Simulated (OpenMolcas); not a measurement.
# Au³⁺ among point charges: CASSCF and CASPT2 levels and susceptibility

Aim: the splitting of the states of Au³⁺ in the field of 2 point charges, its lowest levels with spin-orbit coupling and its magnetic susceptibility.

Method: state-averaged CASSCF and CASPT2, spin-orbit coupling by RASSI with atomic mean-field integrals. Code: OpenMolcas 26.06.

### Step 1. The atom as given

| Quantity | Value |
| --- | --- |
| Species | Au³⁺ (gold, Z = 79, 76 electrons) |
| Basis | ANO-RCC-VTZP [8s7p5d3f1g], 84 functions |
| Scalar Hamiltonian | DKH2, point nucleus |
| Inactive shells | 1s 2s 2p 3s 3p 3d 4s 4p 4d 4f 5s 5p |
| Active space | 8 electrons in 5 orbitals (5d) |
| Some configurations of this space | 5d8 |
| Orbitals | optimised for each spin and parity, averaged over all roots |

Outer shells as boxes (Hund's rule):

5d8
```
5d [↑↓][↑↓][↑↓][↑ ][↑ ]
```

The ion sits among 2 point charges of -1 e arranged as a linear pair (D∞h), 1.61 Å from the ion.

The work runs as a chain of OpenMolcas steps in one folder; each step below is one input file. Labels, J, g values, rates, χT and fits are worked out afterwards by a script from the matrices that RASSI stores. The input lists half of the charges; inversion (Group=XYZ) makes the rest.

### Step 2. GATEWAY and SEWARD: basis and integrals

a.inp

```
&GATEWAY
Coord
1

Au 0.0 0.0 0.0
Basis=ANO-RCC-VTZP
Group=XYZ
NoMove
AngMom=0.0 0.0 0.0
AMFI
XField
1 Angstrom 0
0.000000 0.000000 1.610000 -1.000000
&SEWARD
```

Command:

```
> OMP_NUM_THREADS=1 MOLCAS_MEM=1689 MOLCAS_PROJECT=a pymolcas a.inp > a.log
```

The log of the run:

```text
Basis set label: AU.ANO-RCC...8S7P5D3F1G.

      Electronic valence basis set:
      ------------------
      Associated Effective Charge  79.000000 au
      Associated Actual Charge     79.000000 au
      Nuclear Model: Point charge

      Shell  nPrim  nBasis  Cartesian Spherical Contaminant
         s      24       8        X
         p      21       7        X
         d      15       5                 X
         f      11       3                 X
         g       4       1                 X
                  Relativistic Douglas-Kroll-Hess integrals:
                    - DKH order of Hamiltonian: 2
                    - DKH order of Properties : 0
                  Atomic mean-field integrals
```

### Step 3. Reference wave functions, triplets of even parity, 10 roots

a.inp

```
&RASSCF
FileOrb=start.orb
Symmetry=1
Spin=3
nActEl=8 0 0
Inactive=15 19
Ras2=5 0
CIRoot=10 10 1
SDav=10
CIMx=300
Iter=120 100
PrWF=0.3
OrbListing=Nothing
MaxOrb=0
>>> COPY $Project.JobIph JOB001
```

start.orb holds the contracted functions of the basis, ordered by shell, or the orbitals of the step before.

The log of the run, shortened:

```text
[...]
      Number of active orbitals                  5
[...]
      Spin quantum number                      1.0
[...]
      Active orbitals                            5   0
[...]
      Number of CSFs                            10
      Number of root(s) required                10
[...]
      Convergence after 11 iterations
[...]
      Natural orbitals and occupation numbers for root  1
      sym 1:   1.915778   1.915778   1.084222   2.000000   1.084222
      Natural orbitals and occupation numbers for root  2
      sym 1:   1.915778   1.084222   1.084222   1.915778   2.000000
      Natural orbitals and occupation numbers for root  3
      sym 1:   2.000000   1.045420   1.954580   1.045420   1.954580
::    RASSCF root number  1 Total energy: -18993.55917852
::    RASSCF root number  2 Total energy: -18993.55917852
::    RASSCF root number  3 Total energy: -18993.54561139
[...]
::    RASSCF root number  7 Total energy: -18993.51557137
::    RASSCF root number  8 Total energy: -18993.47628318
::    RASSCF root number  9 Total energy: -18993.47628318
::    RASSCF root number 10 Total energy: -18993.42398728
```

### Step 4. CASSCF: singlets of even parity, 15 roots

a.inp

```
&RASSCF
FileOrb=start.orb
Symmetry=1
Spin=1
nActEl=8 0 0
Inactive=15 19
Ras2=5 0
CIRoot=15 15 1
SDav=15
CIMx=300
Iter=120 100
PrWF=0.3
OrbListing=Nothing
MaxOrb=0
>>> COPY $Project.JobIph JOB002
```

Command:

```
> OMP_NUM_THREADS=1 MOLCAS_MEM=1689 MOLCAS_PROJECT=a pymolcas a.inp > a.log
```

The log of the run, shortened:

```text
[...]
      Number of active orbitals                  5
[...]
      Spin quantum number                      0.0
[...]
      Active orbitals                            5   0
[...]
      Number of CSFs                            15
      Number of root(s) required                15
[...]
      Convergence after  7 iterations
[...]
      Natural orbitals and occupation numbers for root  1
      sym 1:   1.920184   1.995879   0.167874   1.995879   1.920184
      Natural orbitals and occupation numbers for root  2
      sym 1:   1.045964   1.954036   1.954036   1.045964   2.000000
      Natural orbitals and occupation numbers for root  3
      sym 1:   1.954036   1.045964   1.045964   1.954036   2.000000
::    RASSCF root number  1 Total energy: -18993.54261264
::    RASSCF root number  2 Total energy: -18993.51418423
::    RASSCF root number  3 Total energy: -18993.51418423
[...]
::    RASSCF root number 12 Total energy: -18993.43002373
::    RASSCF root number 13 Total energy: -18993.39506845
::    RASSCF root number 14 Total energy: -18993.39506845
::    RASSCF root number 15 Total energy: -18993.30464467
```

### Step 5. RASSI: spin-orbit coupling between the states

a.inp

```
&RASSI
NrOfJobIphs=2 10 15
1 2 3 4 5 6 7 8 9 10
1 2 3 4 5 6 7 8 9 10 11 12 13 14 15
IphNames
JOB001
JOB002
EJob
SpinOrbit
DIPRint=1.0
SOCoupling=1000.0
Subsets=2
Property=9
'ANGMOM' 1 'ANGMOM' 2 'ANGMOM' 3 'MLTPL  1' 1 'MLTPL  1' 2 'MLTPL  1' 3
'AMFI' 1 'AMFI' 2 'AMFI' 3
SOProperty=3
'ANGMOM' 1 'ANGMOM' 2 'ANGMOM' 3
```

Command:

```
> OMP_NUM_THREADS=1 MOLCAS_MEM=1689 MOLCAS_PROJECT=a pymolcas a.inp > a.log
```

The log of the run, shortened:

```text
SPIN-FREE ENERGIES:
  (Shifted by EMIN (a.u.) =     -18993.5591785181)
 SF State       Relative EMIN(au)   Rel lowest level(eV)    D:o, cm**(-1)      L_eff
     1             0.0000000000        0.0000000000              0.0000         2.7
     2             0.0000000000        0.0000000000              0.0000         2.7
     3             0.0135671315        0.3691804559           2977.6412         2.9
     4             0.0139201649        0.3787869845           3055.1231         3.0
     5             0.0139201649        0.3787869845           3055.1231         3.0
    11             0.0165658827        0.4507806314           3635.7910         2.9
     7             0.0436071456        1.1866108825           9570.6622         3.0
     6             0.0436071456        1.1866108825           9570.6622         3.0
    12             0.0449942834        1.2243568233           9875.1038         3.2
    13             0.0449942834        1.2243568233           9875.1038         3.2
[...]
Eigenvalues of complex Hamiltonian:
   -----------------------------------
  (Shifted by EMIN (a.u.) =     -18993.5591785181)
 SO State       Relative EMIN(au)   Rel lowest level(eV)    D:o, cm**(-1)     J-value
     1            -0.0428691314        0.0000000000              0.0000         3.5
     2            -0.0377386613        0.1396072035           1126.0080         3.6
     3            -0.0377386613        0.1396072037           1126.0080         3.6
     4            -0.0359378230        0.1886105107           1521.2464         3.2
     5            -0.0359378230        0.1886105105           1521.2464         3.2
     6            -0.0228483745        0.5447925491           4394.0482         2.8
     7            -0.0228483745        0.5447925491           4394.0482         2.8
     8             0.0016117518        1.2103864958           9762.4255         2.7
     9             0.0019113551        1.2185391170           9828.1808         1.5
    10             0.0019113551        1.2185391170           9828.1808         1.5
    11             0.0078888829        1.3811959332          11140.0965         1.8
[...]
```

Time for these steps: 6.2 s (1 thread of Intel Xeon Platinum 8488C (Sapphire Rapids), shared host).

Spin-free states, with their symmetry labels:

| state | degeneracy | E (cm-1) | free-ion L (%) |
| --- | --- | --- | --- |
| 3Pi | 2 | 0 | F (80) |
| 3Sigma | 1 | 2978 | F (93) |
| 3Delta | 2 | 3055 | F (100) |
| 1Sigma | 1 | 3636 | D (51) |
| 3Phi | 2 | 9571 | F (100) |
| 1Pi | 2 | 9875 | G (58) |
| 1Delta | 2 | 16743 | D (82) |
| 3Pi | 2 | 18193 | P (80) |
| 1Delta | 2 | 21850 | G (82) |
| 1Sigma | 1 | 22795 | G (55) |
| 1Pi | 2 | 24107 | D (58) |
| 1Phi | 2 | 28346 | G (100) |
| 3Sigma | 1 | 29671 | P (93) |
| 1Gamma | 2 | 36018 | G (100) |
| 1Sigma | 1 | 55864 | S (92) |

With spin-orbit coupling:

```csv
E (cm-1),Degeneracy,2S+1,g
0.0,1,3,
1126,2,3,0.00 0.00 2.38
1521,2,3,0.00 0.00 5.32
4394,2,3,0.00 0.00 7.72
9762,1,3,
9828,2,3,0.00 0.00 9.96
11140,2,3,0.00 0.00 4.57
12206,1,3,
14064,2,3,0.00 0.00 2.57
15314,2,3,0.00 0.00 1.61
19053,2,3,0.00 0.00 3.77
20670,2,3,0.00 0.00 6.24
21462,2,3,0.00 0.00 1.70
21944,1,1,
25989,2,1,0.00 0.00 1.99
26919,2,3,0.00 0.00 4.81
27949,1,3,
30252,1,3,
31545,2,1,0.00 0.00 3.89
33321,1,3,
38521,2,1,0.00 0.00 3.65
38686,2,1,0.00 0.00 6.04
38839,2,3,0.00 0.00 2.89
40572,1,3,
```

Principal g values are given for doublets only; a zero marks a field direction without first-order Zeeman splitting.

Powder χT (cm³ K/mol): 0.01 at 2 K, 0.02 at 5 K, 0.04 at 10 K, 0.07 at 20 K, 0.18 at 50 K, 0.35 at 100 K, 0.53 at 150 K, 0.71 at 200 K, 0.88 at 250 K, 1.06 at 300 K.

### Step 6. CASPT2: IPEA 0.25, imaginary shift 0.1 (closed shells correlated: 5s 5p)

a.inp

```
>>> COPY JOB001 $Project.JobIph
&CASPT2
Multistate=10 1 2 3 4 5 6 7 8 9 10
NoMult
Frozen=14 16
IPEA=0.25
Imaginary=0.1
MaxIter=60
WThr=0.0 0.3 0.05
PrWF=0.5
NoMix
>>> COPY JOB002 $Project.JobIph
&CASPT2
Multistate=15 1 2 3 4 5 6 7 8 9 10 11 12 13 14 15
NoMult
Frozen=14 16
IPEA=0.25
Imaginary=0.1
MaxIter=60
WThr=0.0 0.3 0.05
PrWF=0.5
NoMix
```

The log of the run:

```text
Orbital specifications:
      -----------------------

      Symmetry species                           1   2
                                                ag  au
      Frozen orbitals                           14  16
      Inactive orbitals                          1   3
      Active orbitals                            5   0
      Secondary orbitals                        22  23
      Deleted orbitals                           0   0
      Number of basis functions                 42  42
Type of calculation                        SS-CASPT2
      Fock operator                              state-specific
      IPEA shift                                 0.25
      Real shift                                 0.00
      Imaginary shift                            0.10
      The input orbitals will be transformed to quasi-canonical
Reference energy:      -18993.5591785181
      E2 (Non-variational):      -0.4083826336
      Shift correction:          -0.0001699122
      E2 (Variational):          -0.4085525459
      Total energy:          -18993.9677310640
      Residual norm:              0.0000007592
      Reference weight:           0.93461
      Contributions to the CASPT2 correlation energy
      Active & Virtual Only:         -0.1913445921
      One Inactive Excited:          -0.1605343466
      Two Inactive Excited:          -0.0565036950
Reference energy:      -18993.5591785181
      E2 (Non-variational):      -0.4083826417
      Shift correction:          -0.0001699126
      E2 (Variational):          -0.4085525542
      Total energy:          -18993.9677310723
      Residual norm:              0.0000007592
      Reference weight:           0.93461
      Contributions to the CASPT2 correlation energy
      Active & Virtual Only:         -0.1913446000
      One Inactive Excited:          -0.1605343468
      Two Inactive Excited:          -0.0565036949
::    CASPT2 Root  1     Total energy: -18993.96773106
::    CASPT2 Root  2     Total energy: -18993.96773107
::    CASPT2 Root  3     Total energy: -18993.95296677
::    CASPT2 Root  4     Total energy: -18993.94885814
::    CASPT2 Root  5     Total energy: -18993.94882285
::    CASPT2 Root  6     Total energy: -18993.92385664
::    CASPT2 Root  7     Total energy: -18993.92385665
::    CASPT2 Root  8     Total energy: -18993.89810844
::    CASPT2 Root  9     Total energy: -18993.89810846
::    CASPT2 Root 10     Total energy: -18993.84571682
Orbital specifications:
      -----------------------

      Symmetry species                           1   2
                                                ag  au
      Frozen orbitals                           14  16
      Inactive orbitals                          1   3
      Active orbitals                            5   0
      Secondary orbitals                        22  23
      Deleted orbitals                           0   0
      Number of basis functions                 42  42
Type of calculation                        SS-CASPT2
      Fock operator                              state-specific
      IPEA shift                                 0.25
      Real shift                                 0.00
      Imaginary shift                            0.10
      The input orbitals will be transformed to quasi-canonical
Reference energy:      -18993.5426126355
      E2 (Non-variational):      -0.4075366317
      Shift correction:          -0.0001361498
      E2 (Variational):          -0.4076727815
      Total energy:          -18993.9502854170
      Residual norm:              0.0000005973
      Reference weight:           0.93692
      Contributions to the CASPT2 correlation energy
      Active & Virtual Only:         -0.1925141901
      One Inactive Excited:          -0.1572345311
      Two Inactive Excited:          -0.0577879105
Reference energy:      -18993.5141842348
      E2 (Non-variational):      -0.4156502808
      Shift correction:          -0.0001555581
      E2 (Variational):          -0.4158058389
      Total energy:          -18993.9299900737
      Residual norm:              0.0000004719
      Reference weight:           0.93371
      Contributions to the CASPT2 correlation energy
      Active & Virtual Only:         -0.1961417321
      One Inactive Excited:          -0.1621175374
      Two Inactive Excited:          -0.0573910113
::    CASPT2 Root  1     Total energy: -18993.95028542
::    CASPT2 Root  2     Total energy: -18993.92999007
::    CASPT2 Root  3     Total energy: -18993.92999009
::    CASPT2 Root  4     Total energy: -18993.90348031
::    CASPT2 Root  5     Total energy: -18993.90334704
::    CASPT2 Root  6     Total energy: -18993.87983184
::    CASPT2 Root  7     Total energy: -18993.87983127
::    CASPT2 Root  8     Total energy: -18993.87799179
::    CASPT2 Root  9     Total energy: -18993.87168772
::    CASPT2 Root 10     Total energy: -18993.87168771
::    CASPT2 Root 11     Total energy: -18993.85405389
::    CASPT2 Root 12     Total energy: -18993.85405383
::    CASPT2 Root 13     Total energy: -18993.81632222
::    CASPT2 Root 14     Total energy: -18993.81631894
::    CASPT2 Root 15     Total energy: -18993.74320567
```

Time for this run: 4.5 s (1 thread of Intel Xeon Platinum 8488C (Sapphire Rapids), shared host).

SS-CASPT2: lowest energy less the reference's lowest, -0.4086 hartree; reference weights 0.928 to 0.937.

States without spin-orbit coupling:

| state | degeneracy | E (cm-1) | free-ion L (%) |
| --- | --- | --- | --- |
| 3Pi | 2 | 0 | F (80) |
| 3Sigma | 1 | 3240 | F (93) |
| 1Sigma | 1 | 3829 | D (51) |
| 3Delta | 2 | 4146 | F (100) |
| 1Pi | 2 | 8283 | G (58) |
| 3Phi | 2 | 9629 | F (100) |
| 1Delta | 2 | 14116 | D (82) |
| 3Pi | 2 | 15280 | P (80) |
| 1Delta | 2 | 19292 | G (82) |
| 1Sigma | 1 | 19695 | G (55) |
| 1Pi | 2 | 21079 | D (58) |
| 1Phi | 2 | 24949 | G (100) |
| 3Sigma | 1 | 26779 | P (93) |
| 1Gamma | 2 | 33231 | G (100) |
| 1Sigma | 1 | 49278 | S (92) |

With spin-orbit coupling:

```tsv
E (cm-1)	Degeneracy	2S+1	g
0	1	3	
1040	2	3	0.00 0.00 2.39
1510	2	3	0.00 0.00 5.37
5120	2	3	0.00 0.00 7.68
9270	1	3	
9710	2	3	0.00 0.00 9.95
10430	2	3	0.00 0.00 4.58
12100	1	3	
12870	2	1	0.00 0.00 2.20
15500	2	3	0.00 0.00 2.27
18140	2	3	0.00 0.00 3.94
19990	2	3	0.00 0.00 1.57
20750	2	3	0.00 0.00 6.28
21040	1	1	
24260	2	1	0.00 0.00 1.85
24860	2	3	0.00 0.00 4.79
25830	1	3	
27230	1	3	
29220	2	1	0.00 0.00 3.92
29940	1	3	
35320	2	1	0.00 0.00 6.05
36090	2	3	0.00 0.00 2.99
36970	2	3	0.00 0.00 3.41
37760	1	3
```

Powder χT (cm³ K/mol): 0.01 at 2 K, 0.02 at 5 K, 0.04 at 10 K, 0.08 at 20 K, 0.19 at 50 K, 0.38 at 100 K, 0.58 at 150 K, 0.77 at 200 K, 0.96 at 250 K, 1.15 at 300 K.

### Step 7. The methods side by side

A. CASSCF
B. SS-CASPT2, IPEA 0.25, imaginary shift 0.1 (closed shells correlated: 5s 5p)

| method | ground state | first state of that spin (cm-1) | first gap with spin-orbit (cm-1) | χT at 300 K |
| --- | --- | --- | --- | --- |
| A | 3Pi | 3Sigma 2978 | 1126.0 | 1.06 |
| B | 3Pi | 3Sigma 3240 | 1037.5 | 1.15 |

### Step 8. Outcome

```
                                            quantity                                                                        value
                                              method  SS-CASPT2, IPEA 0.25, imaginary shift 0.1 (closed shells correlated: 5s 5p)
                              spin-free ground state                                              3Pi, 2-fold in its orbital part
first state of the same spin within the active space                                                          3Sigma at 3240 cm⁻¹
                                        lowest level                                                                       1-fold
                                          next level                                                                  1037.5 cm⁻¹
                                         χT at 300 K                                                               1.15 cm³ K/mol
                           effective moment at 300 K                                                                      3.03 μB
```

Cost by method:

| method | time of its own steps | time with the reference |
| --- | --- | --- |
| A. CASSCF | 6.2 s | 6.2 s |
| B. SS-CASPT2, IPEA 0.25, imaginary shift 0.1, +5s 5p | 4.5 s | 11 s |

Times are of one thread on a shared host.

In words: CASPT2 does not keep the components of a term degenerate, and the means are used. The field of point charges can differ much from that of real complexes. This is an electrostatic model: the charges have no orbitals.
